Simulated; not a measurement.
# NaScSe2: stress in a strained cell

NaScSe2 is deformed so: equal xx and yy strain of -1 %. What stress and forces result, by LAPW, PAW and all-electron datasets made for the crystal?

Program: an electronic-structure code. Level of theory: DFT PBEsol, scalar-relativistic. These are calculated values, not measurements.

### 1 The system as given

The structure is trigonal, space group R-3m (No. 166). Conventional cell: a = 3.919 Å, b = 3.919 Å, c = 20.708 Å, α = 90.00°, β = 90.00°, γ = 120.00°. Na (site symmetry -3m) has 6 Se at 2.98 Å as nearest neighbours. Around Sc (site symmetry -3m) lie 6 Se at 2.72 Å. Around Se (site symmetry 3m) lie 3 Sc at 2.72 Å and 3 Na at 2.98 Å.

Structure file:

```
Na Sc Se
1.0
     1.95955    1.13135    6.90267
    -1.95955    1.13135    6.90267
     0.00000   -2.26269    6.90267
Na Sc Se
1 1 2
Cartesian
  0.0000 0.0000 0.0000
  0.0000 0.0000 10.3540
  0.0000 0.0000 4.9612
  0.0000 0.0000 15.7468
```

Atoms are numbered in the order of the input: Na1, Sc2, Se3, Se4.

### 2 After the deformation

Space group R-3m before, R-3m after.

### 3 All-electron LAPW

The input, input.yaml:

```yaml
crystal:
  lattice:
    - [1.9399544658, 1.120033233, 6.90267]
    - [-1.9399544658, 1.120033233, 6.90267]
    - [0.0, -2.240066466, 6.90267]
  atoms:
    - { symbol: Na, position: [0.0, 0.0, 0.0] }
    - { symbol: Sc, position: [0.5, 0.5, 0.5] }
    - { symbol: Se, position: [0.23958, 0.23958, 0.23958] }
    - { symbol: Se, position: [0.76042, 0.76042, 0.76042] }
kpoints:
  mp_grid: { grid: [7, 7, 7] }
  band_path:
    path:
      - [0.0, 0.0, 0.0]
      - [0.5, 0.5, 0.5]
      - [0.8157809403, 0.1842190597, 0.5]
      - [0.5, -0.1842190598, 0.1842190598]
      - [0.5, 0.0, 0.0]
      - [0.0, 0.0, 0.0]
      - [0.3421095299, -0.3421095299, 0.0]
      - [0.6578904701, 0.0, 0.3421095299]
      - [0.5, 0.0, 0.5]
    npoints: 5
scf:
  occupations: { method: fermi_dirac, width: 0.02 }
hamiltonian:
  xc: pbesol
  pseudopotentials: { kind: all_electron, lapw: { basis_error: 0.001 } }
output:
  forces: true
  stress: true
  eigenvalues: true
```

The run is started by

```console
$ dft run input.yaml --threads 1 --pin off --max-ram 4096MiB --backend cpu --events-out ev --progress --plain --runs-dir out
```

Output, shortened:

```text
LAPW: plane waves up to 7.835 Å⁻¹, error target 1.0e-3 eV per atom; small_component_spin mean_spin; Na in spheres of 1.366 Å, 9 of its electrons in bands, Dirac shells []; Sc in spheres of 1.366 Å, 11 of its electrons in bands, Dirac shells []; Se in spheres of 1.335 Å, 24 of its [...]
Pseudopotentials: kind: all_electron
Pseudopotential: Na, LAPW, valence charge 9, Koelling and Harmon's equation, gaussian nucleus
Pseudopotential: Sc, LAPW, valence charge 11, Koelling and Harmon's equation, gaussian nucleus
Pseudopotential: Se, LAPW, valence charge 24, Koelling and Harmon's equation, gaussian nucleus
Functional definition: PBEsol
[...]
Crystal: 4 atoms, lattice volume = 89.989 Å³
Basis set: ecut = 233.8836583662522 eV, 737 PW (Γ), FFT grids on a1−a3, a2−a3, a3, exchange–correlation at level 2
Bands: 41, of which v1, the nominal top of the filled ones, is band 34 counted from 1 (33 counted from 0)
Symmetry: 12 space group operations
Space group: R-3m (ITA 166), of the structure as read, at distance tolerance 4.5e-5 Å
k-points: 44 of 343
[...]
SCF iter   1: F=—  HF=-157349.194525 eV  |F-HF|=—  |Δ(HF+E_count)|=         —  Δρ=2.88e-2  dr2=1.42e0  ethr=2.09e-3  ⟨swp⟩=2.0  Hψ=11899  notcnv=0
[...]
the basis was enlarged: its passes take 368.1 KiB over the memory plan, 1 of 1 planned eigensolver slots
[...]
SCF iter  10: F=-157348.657433 eV  HF=-157348.657433 eV  |F-HF|=1.06e-8  |Δ(HF+E_count)|=   1.41e-8  Δρ=3.42e-6  dr2=1.52e-8  ethr=2.51e-10  ⟨swp⟩=2.0  Hψ=5412  notcnv=0
[...]
NSCF: frozen V_eff on 41 k-points
SCF converged after 10 iterations
Free energy (F): -157348.657433 eV
[...]
E sigma→0 (E₀):  -157348.657433 eV
Fermi energy:    8.351134 eV
[...]
--- Forces (eV/Å), atoms counted from 1 ---
  atom   1  Na     0.00000000     0.00000000    -0.00000000
  atom   2  Sc     0.00000000     0.00000000    -0.00000000
  atom   3  Se     0.00000000     0.00000000    -0.02419819
  atom   4  Se     0.00000000    -0.00000000     0.02419819
[...]
--- Stress (GPa, compression-positive) ---
       -0.032730       0.000000       0.000000
        0.000000      -0.032730      -0.000000
        0.000000      -0.000000      -0.367194
  P = ⅓ Tr σ = -0.1442 GPa (-1.442 kbar)
--- Band table (eV; the first three rows and the last of 44) ---
[...]
```

It took 31 s on 1 thread of Intel Xeon Platinum 8488C (Sapphire Rapids), shared host; peak memory 0.53 GiB.

In short: pressure -0.14 GPa; gap 1.14 eV, indirect from Γ to F; largest force 0.024 eV/Å.

### 4 Frozen-core PAW

The input, input.yaml:

```yaml
crystal:
  lattice:
    - [1.9399544658, 1.120033233, 6.90267]
    - [-1.9399544658, 1.120033233, 6.90267]
    - [0.0, -2.240066466, 6.90267]
  atoms:
    - { symbol: Na, position: [0.0, 0.0, 0.0] }
    - { symbol: Sc, position: [0.5, 0.5, 0.5] }
    - { symbol: Se, position: [0.23958, 0.23958, 0.23958] }
    - { symbol: Se, position: [0.76042, 0.76042, 0.76042] }
kpoints:
  mp_grid: { grid: [7, 7, 7] }
scf:
  occupations: { method: fermi_dirac, width: 0.02 }
hamiltonian:
  xc: pbesol
  pseudopotentials: { kind: paw }
output:
  forces: true
  stress: true
  eigenvalues: true
  efg: { contact_densities: true }
  write_density: true
  write_potential: true
  elf: true
  volumetric_format: npy
```

The run is started by

```console
$ dft run input.yaml --threads 1 --pin off --max-ram 4096MiB --backend cpu --events-out ev --progress --plain --runs-dir out
```

Output:

```text
basis.fft_grid_basis auto: the FFT boxes are laid along the combinations [[1, -1, 0], [0, 1, 0], [0, -1, 1]] of the cell's own vectors, 3.880, 7.257 and 3.880 Å long. The dense box has 27×50×27 points. Along the cell's own vectors, as sized, it would have 50×50×50, 3.43 times as many. Of the 12 symmetry operations that the crystal satisfies within crystal.symmetry.tolerance (time reversal apart; of a slab, those that keep its plane) the dense box along the cell's own vectors carries 12, and the one as laid loses 8 of those. basis.fft_grid_basis: typed keeps the cell's own vectors: state it where this run's energies or levels are differenced outside the engine with another run's, or held beside a run that keeps those vectors. Those combinations have planes normal to reciprocal vector 3, as the cell's own vectors have. Each planar average written beside output.write_density, output.write_potential has a row for each plane of the box: 27. The volumetric files lie along those combinations, not along the cell's own vectors: a cube or XSF file states them, and fields.json those of NumPy files.
Engine: dft
Pseudopotentials: kind: paw
Pseudopotential: Na, paw, valence charge 9, recommended cutoff 420 eV (normal)
Pseudopotential: Sc, paw, valence charge 11, recommended cutoff 420 eV (normal)
Pseudopotential: Se, paw, valence charge 16, recommended cutoff 420 eV (normal)
[... 1 set-up line as earlier in the session ...]
  exchange = pbesol_x
  correlation = pbesol_c
Crystal: 4 atoms, lattice volume = 89.989 Å³
Basis set: ecut = 420 eV, 1769 PW (Γ), FFT grids on a1−a2, a2, −a2+a3, exchange–correlation on 54×100×54 points (8 copies of the dense FFT grid, shifted against one another)
Bands: 32, of which v1, the nominal top of the filled ones, is band 26 counted from 1 (25 counted from 0)
[... 2 set-up lines as earlier in the session ...]
k-points: 44 of 343
Non-local potential: Na, projectors of the file, l = 0: 3, l = 1: 2, l = 2: 1
Non-local potential: Sc, projectors of the file, l = 0: 3, l = 1: 2, l = 2: 3, l = 3: 1
Non-local potential: Se, projectors of the file, l = 0: 2, l = 1: 2, l = 2: 3, l = 3: 1
PAW form: soft (Blöchl's): semilocal exchange-correlation on the pseudo side does not see the compensation charge
PAW frozen core: Na, regenerated for the run's functional, and the local potential with it (the file was generated under x = pbe(κ = 0.804, μ = 0.2195149727645171), c = pbe(β = 0.06672455060314922))
PAW frozen core: Sc, regenerated for the run's functional, and the local potential with it (the file was generated under x = pbe(κ = 0.804, μ = 0.2195149727645171), c = pbe(β = 0.06672455060314922))
PAW frozen core: Se, regenerated for the run's functional, and the local potential with it (the file was generated under x = pbe(κ = 0.804, μ = 0.2195149727645171), c = pbe(β = 0.06672455060314922))
PAW one-centre angular grid: Na, 110 points (default); XC on 64 Gauss nodes
PAW one-centre angular grid: Sc, 590 points (default); XC on 64 Gauss nodes
PAW one-centre angular grid: Se, 590 points (default); XC on 64 Gauss nodes
Initial density: superposition of atomic densities (neutral atoms: chi_scale 0, normalization atom), corrected by the library's trained network
Initial wavefunctions: pseudopotential atomic-orbital guess
Functional: x = pbesol(κ = 0.804, μ = 0.12345679012345678), c = pbesol(β = 0.046)
SCF iter   1: F=—  HF=-14442.032451 eV  |F-HF|=—  |Δ(HF+E_count)|=         —  Δρ=2.76e-3  dr2=6.76e-3  ethr=1.77e-3  ⟨swp⟩=6.0  Hψ=4968  notcnv=0
preconditioner: auto → Resta (q_TF=auto, 2.490 Å⁻¹)  ε∞=4.8  [insulator: Δε(μ)=1.157 eV  Ē_g=7.986 eV  σ=0.020 eV  W_gap=1.00  n_scr=28 (ndim 8)  ℏωp=15.7 eV  f_vac=0.048  D(μ)=0.00/eV (n_scr^D=0)  ε∞_Penn≈4.8]
SCF iter   2: F=—  HF=-14442.030547 eV  |F-HF|=—  |Δ(HF+E_count)|=   1.90e-3  Δρ=1.34e-3  dr2=1.74e-3  ethr=1.30e-5  ⟨swp⟩=2.0  Hψ=3121  notcnv=0  defer=47
SCF iter   3: F=—  HF=-14442.030357 eV  |F-HF|=—  |Δ(HF+E_count)|=   1.91e-4  Δρ=4.25e-4  dr2=1.81e-4  ethr=3.35e-6  ⟨swp⟩=2.0  Hψ=2023  notcnv=0  defer=47
SCF iter   4: F=—  HF=-14442.030384 eV  |F-HF|=—  |Δ(HF+E_count)|=   2.69e-5  Δρ=9.05e-5  dr2=8.79e-6  ethr=3.49e-7  ⟨swp⟩=2.0  Hψ=1711  notcnv=0  defer=47
SCF iter   5: F=—  HF=-14442.030382 eV  |F-HF|=—  |Δ(HF+E_count)|=   1.97e-6  Δρ=4.68e-5  dr2=2.75e-6  ethr=1.69e-8  ⟨swp⟩=2.0  Hψ=1977  notcnv=0  defer=47
SCF iter   6: F=—  HF=-14442.030382 eV  |F-HF|=—  |Δ(HF+E_count)|=   2.71e-7  Δρ=1.12e-5  dr2=1.24e-7  ethr=5.29e-9  ⟨swp⟩=2.0  Hψ=1977  notcnv=0  defer=47
SCF iter   7: F=-14442.030382 eV  HF=-14442.030382 eV  |F-HF|=5.35e-10  |Δ(HF+E_count)|=   1.09e-7  Δρ=2.76e-6  dr2=5.94e-9  ethr=1.92e-10  ⟨swp⟩=11.2  Hψ=8956  notcnv=0
SCF 1 converged in 7 iterations: F = -14442.030382 eV  dr2 = 5.94e-9
SCF converged after 7 iterations
Free energy (F): -14442.030382 eV
Harris-Foulkes:  -14442.030382 eV  (|F-HF|=5.35e-10)
Internal energy: -14442.030382 eV  (E = F + TS)
E sigma→0 (E₀):  -14442.030382 eV
Fermi energy:    8.006855 eV
--- Per-component energies (eV) ---
  E_band       = -1125.662145
  E_kinetic    = 622.661941
  E_local      = -7022.823621  (includes V_loc(G=0)·N_el)
  E_nonlocal   = -989.737794
  E_hartree    = 3179.164268
  E_xc         = -351.585316
  E_vxc        = -378.600867  (∫ρ·V_xc dr)
  E_paw        = -4918.995864  (= ΣΔE_a)
  E_vpaw       = 284.508998  (= ΣTr[D̂ρ^β])
  E_aug_tail   = -0.001212  (compensation charges beyond the density's cutoff)
  E_ewald      = -4962.913404
  E_core_change = 2.200620  (= ΣΔE_core)
  E_smearing   = -0.000000  (= −TS)
  E_closure    = 0.000000  (closes the sum)
  Σ components = -14442.030382   (vs F -14442.030382, Δ=0.00e0)
--- Forces (eV/Å), atoms counted from 1 ---
  atom   1  Na     0.00000000     0.00000000     0.00000000
  atom   2  Sc     0.00000000    -0.00000000     0.00000000
  atom   3  Se     0.00000000    -0.00000000    -0.02441146
  atom   4  Se     0.00000000     0.00000000     0.02441146
  max |Σ_I F_I| component: 3.47e-18 eV/Å
--- Stress (GPa, compression-positive) ---
       -0.039355       0.000000       0.000000
        0.000000      -0.039355      -0.000000
        0.000000      -0.000000      -0.373858
  P = ⅓ Tr σ = -0.1509 GPa (-1.509 kbar)
--- PAW observables at the nuclei: V_zz in 10²¹ V/m², potentials from the cell's mean, atoms counted from 1 ---
  atom   1  Na V_zz =    -0.252801   η = 0.0000   by run symmetry: allowed
            electrostatic potential = -979.121138 V   contact ρ = 5876.260743 e/Å³
  atom   2  Sc V_zz =    -0.191546   η = 0.0000   by run symmetry: allowed
            electrostatic potential = -2366.300904 V   contact ρ = 48426.548197 e/Å³
  atom   3  Se V_zz =    +0.298386   η = 0.0000   by run symmetry: allowed
            electrostatic potential = -4709.606550 V   contact ρ = 262388.080920 e/Å³
  atom   4  Se V_zz =    +0.298386   η = 0.0000   by run symmetry: allowed
            electrostatic potential = -4709.606550 V   contact ρ = 262388.080920 e/Å³
--- Band table (eV; the first three rows and the last of 44) ---
  k-point 0: bands = ["-43.5666", "-41.8575", "-39.0885", "-39.0885", "-39.0885", "-39.0885", "-39.0832", "-39.0831", "-39.0814", "-39.0814", "-39.0812", "-39.0812", "-20.5779", "-20.5347", "-20.5347", "-15.6529", "-15.6510", "-15.6510", "-5.3367", "-4.4394", "3.1865", "5.6324", "5.6324", "6.8921", "7.4263", "7.4263", "9.3144", "9.3144", "9.4838", "10.8029", "11.4334", "11.4334"]
  k-point 1: bands = ["-43.5665", "-41.8567", "-39.0886", "-39.0885", "-39.0884", "-39.0883", "-39.0831", "-39.0830", "-39.0814", "-39.0813", "-39.0812", "-39.0811", "-20.5748", "-20.5486", "-20.5377", "-15.6554", "-15.6520", "-15.6518", "-5.1887", "-4.4097", "3.4224", "5.1251", "5.6571", "6.2691", "6.9852", "7.0430", "9.2783", "9.6784", "9.6801", "10.7908", "11.3136", "11.8269"]
  k-point 2: bands = ["-43.5662", "-41.8551", "-39.0886", "-39.0886", "-39.0883", "-39.0878", "-39.0830", "-39.0830", "-39.0814", "-39.0812", "-39.0812", "-39.0810", "-20.5799", "-20.5672", "-20.5444", "-15.6652", "-15.6542", "-15.6494", "-4.8238", "-4.3414", "3.9673", "4.4470", "4.7436", "5.6808", "6.4840", "6.5036", "9.0376", "10.0733", "10.1380", "10.8212", "11.2972", "13.0357"]
  k-point 43: bands = ["-43.5665", "-41.8567", "-39.0886", "-39.0885", "-39.0884", "-39.0883", "-39.0831", "-39.0831", "-39.0814", "-39.0813", "-39.0812", "-39.0811", "-20.5748", "-20.5486", "-20.5377", "-15.6554", "-15.6520", "-15.6520", "-5.0801", "-4.5529", "4.1797", "4.6572", "5.6998", "6.1340", "6.3103", "6.9593", "9.2357", "9.6656", "10.0664", "10.6653", "11.4307", "13.3899"]
```

Run time: 7.6 s. Hardware: 1 thread of Intel Xeon Platinum 8488C (Sapphire Rapids), shared host; peak memory 0.53 GiB.

Result: pressure -0.15 GPa; gap on the k mesh 1.17 eV (an odd mesh misses the zone boundary); largest force 0.024 eV/Å; Vzz Na1 -0.25 (η = 0.00), Sc2 -0.19 (η = 0.00), Se3 0.30 (η = 0.00) (10²¹ V/m²).

The fields are shown in the conventional cell of this run's space group, carried over from its grid by interpolation.

Density in a lattice plane of the grid's cell (edges 3.88 and 20.71 Å, at 0.000 of the third edge), which holds Na and Sc and Se.

Ten even steps from ' ' (0.02 e/Å³) to '@' (29.33 e/Å³):
```
            
            
            
            
@@          
            
            
            
            
::          
            
            
            
            
@@          
            
            
            
            
##          
```
Columns run along the first of these edges and rows up along the second, over one cell in 6 and 20 even steps from the bottom left corner. Atoms in the plane (fractional): Na at (0.00, 0.00), Sc at (1.00, 0.50), Se at (1.00, 0.24), Se at (1.00, 0.76).

ELF in the same plane.

Ten even steps from ' ' (0.01) to '@' (0.81):
```
    ++%%++  
  ::%%@@%%::
............
@@@@==  ==@@
::@@%%..%%@@
@@@@::  ::@@
            
  ::##@@##::
....##%%##..
  %%  ::  %%
....##%%##..
  ::##@@##::
            
@@@@::  ::@@
::@@%%..%%@@
@@@@==  ==@@
............
  ::%%@@%%::
    ++%%++  
..**      **
```
Columns run along the first of these edges and rows up along the second, over one cell in 6 and 20 even steps from the bottom left corner. Atoms in the plane (fractional): Na at (0.00, 0.00), Sc at (1.00, 0.50), Se at (1.00, 0.24), Se at (1.00, 0.76).

Both are smooth fields of the valence electrons: close to the nuclei they are not physical.

Maxima of ELF outside the ion cores: 0.83 beside Se, off the lines to its neighbours, 1.0 Å from Se; 0.83 in the shell around Se, 0.9 Å from Se.

### 5 All-electron PAW on datasets made for the crystal

Changes to input.yaml since step 4:

```diff
@@ -16,3 +16,3 @@
   xc: pbesol
-  pseudopotentials: { kind: paw }
+  pseudopotentials: { kind: all_electron, datasets: crystal }
 output:
@@ -22,5 +22 @@
   efg: { contact_densities: true }
-  write_density: true
-  write_potential: true
-  elf: true
-  volumetric_format: npy
```

The run is started by

```console
$ dft run input.yaml --threads 1 --pin off --max-ram 4096MiB --backend cpu --events-out ev --progress --plain --runs-dir out
```

Output, shortened:

```text
[...]
[... 1 set-up line as earlier in the session ...]
Pseudopotential: Na, paw, valence charge 9, recommended cutoff 320 eV (normal), Koelling and Harmon's equation, gaussian nucleus
Pseudopotential: Sc, paw, valence charge 11, recommended cutoff 320 eV (normal), Koelling and Harmon's equation, gaussian nucleus
Pseudopotential: Se, paw, valence charge 16, recommended cutoff 320 eV (normal), Koelling and Harmon's equation, gaussian nucleus
[... 1 set-up line as earlier in the session ...]
[...]
Crystal: 4 atoms, lattice volume = 89.989 Å³
Basis set: ecut = 320 eV, 1179 PW (Γ), FFT grids on a1−a3, a2−a3, a3, exchange–correlation on 48×48×90 points (8 copies of the dense FFT grid, shifted against one another)
Bands: 32, of which v1, the nominal top of the filled ones, is band 26 counted from 1 (25 counted from 0)
[... 1 set-up line as earlier in the session ...]
[...]
--- Stress (GPa, compression-positive) ---
       -0.034900       0.000000       0.000000
        0.000000      -0.034900      -0.000000
        0.000000      -0.000000      -0.369559
  P = ⅓ Tr σ = -0.1465 GPa (-1.465 kbar)
--- PAW observables at the nuclei: V_zz in 10²¹ V/m², potentials from the cell's mean, atoms counted from 1 ---
  atom   1  Na V_zz =    -0.252369   η = 0.0000   by run symmetry: allowed
            electrostatic potential = -978.120888 V   contact ρ = 5879.076549 e/Å³
  atom   2  Sc V_zz =    -0.179341   η = 0.0000   by run symmetry: allowed
            electrostatic potential = -2364.876639 V   contact ρ = 48471.909832 e/Å³
  atom   3  Se V_zz =    +0.294849   η = 0.0000   by run symmetry: allowed
            electrostatic potential = -4707.950903 V   contact ρ = 262456.061081 e/Å³
  atom   4  Se V_zz =    +0.294849   η = 0.0000   by run symmetry: allowed
            electrostatic potential = -4707.950903 V   contact ρ = 262456.061081 e/Å³
--- Band table (eV; the first three rows and the last of 44) ---
[...]
```

It took 19 s on 1 thread of Intel Xeon Platinum 8488C (Sapphire Rapids), shared host; peak memory 0.84 GiB.

Result: pressure -0.15 GPa; gap on the k mesh 1.17 eV (an odd mesh misses the zone boundary); largest force 0.024 eV/Å; Vzz Na1 -0.25 (η = 0.00), Sc2 -0.18 (η = 0.00), Se3 0.29 (η = 0.00) (10²¹ V/m²).

### 6 Side by side

Stress (GPa, compression positive):

```tsv
method	xx	yy	zz	yz	xz	xy
LAPW	-0.03	-0.03	-0.37	0.00	0.00	0.00
PAW	-0.04	-0.04	-0.37	0.00	0.00	0.00
crystal datasets	-0.03	-0.03	-0.37	0.00	0.00	0.00
```

Forces (eV/Å):

```tsv
atom	LAPW x	LAPW y	LAPW z	PAW x	PAW y	PAW z	crystal datasets x	crystal datasets y	crystal datasets z
Na1	0.000	0.000	0.000	0.000	0.000	0.000	0.000	0.000	0.000
Sc2	0.000	0.000	0.000	0.000	0.000	0.000	0.000	0.000	0.000
Se3	0.000	0.000	-0.024	0.000	0.000	-0.024	0.000	0.000	-0.024
Se4	0.000	0.000	0.024	0.000	0.000	0.024	0.000	0.000	0.024
```

| method | pressure (GPa) | gap on the k mesh (eV) | largest force (eV/Å) | Vzz Na1 (10²¹ V/m²) | Vzz Sc2 (10²¹ V/m²) | Vzz Se3 (10²¹ V/m²) | SCF cycles, all passes |
| --- | --- | --- | --- | --- | --- | --- | --- |
| LAPW | -0.14 | 1.17 | 0.024 | – | – | – | 10 |
| PAW | -0.15 | 1.17 | 0.024 | -0.25 | -0.19 | 0.30 | 7 |
| crystal datasets | -0.15 | 1.17 | 0.024 | -0.25 | -0.18 | 0.29 | 10 |

### 7 Outcome

| quantity | value |
| --- | --- |
| pressure | LAPW -0.14, PAW -0.15, crystal datasets -0.15 GPa |
| largest shear or deviatoric stress (LAPW) | 0.22 GPa |

**Reading.** The largest part of the stress beyond the pressure is 0.22 GPa in size, in the zz component; the atoms are carried along and not relaxed. No run of the undeformed cell stands beside it, so the pressure holds what the given cell had before the change. PAW: stress within 0.01 GPa of LAPW, forces within 1 meV/Å. Crystal datasets: stress within 0.01 GPa of LAPW, forces within 1 meV/Å.
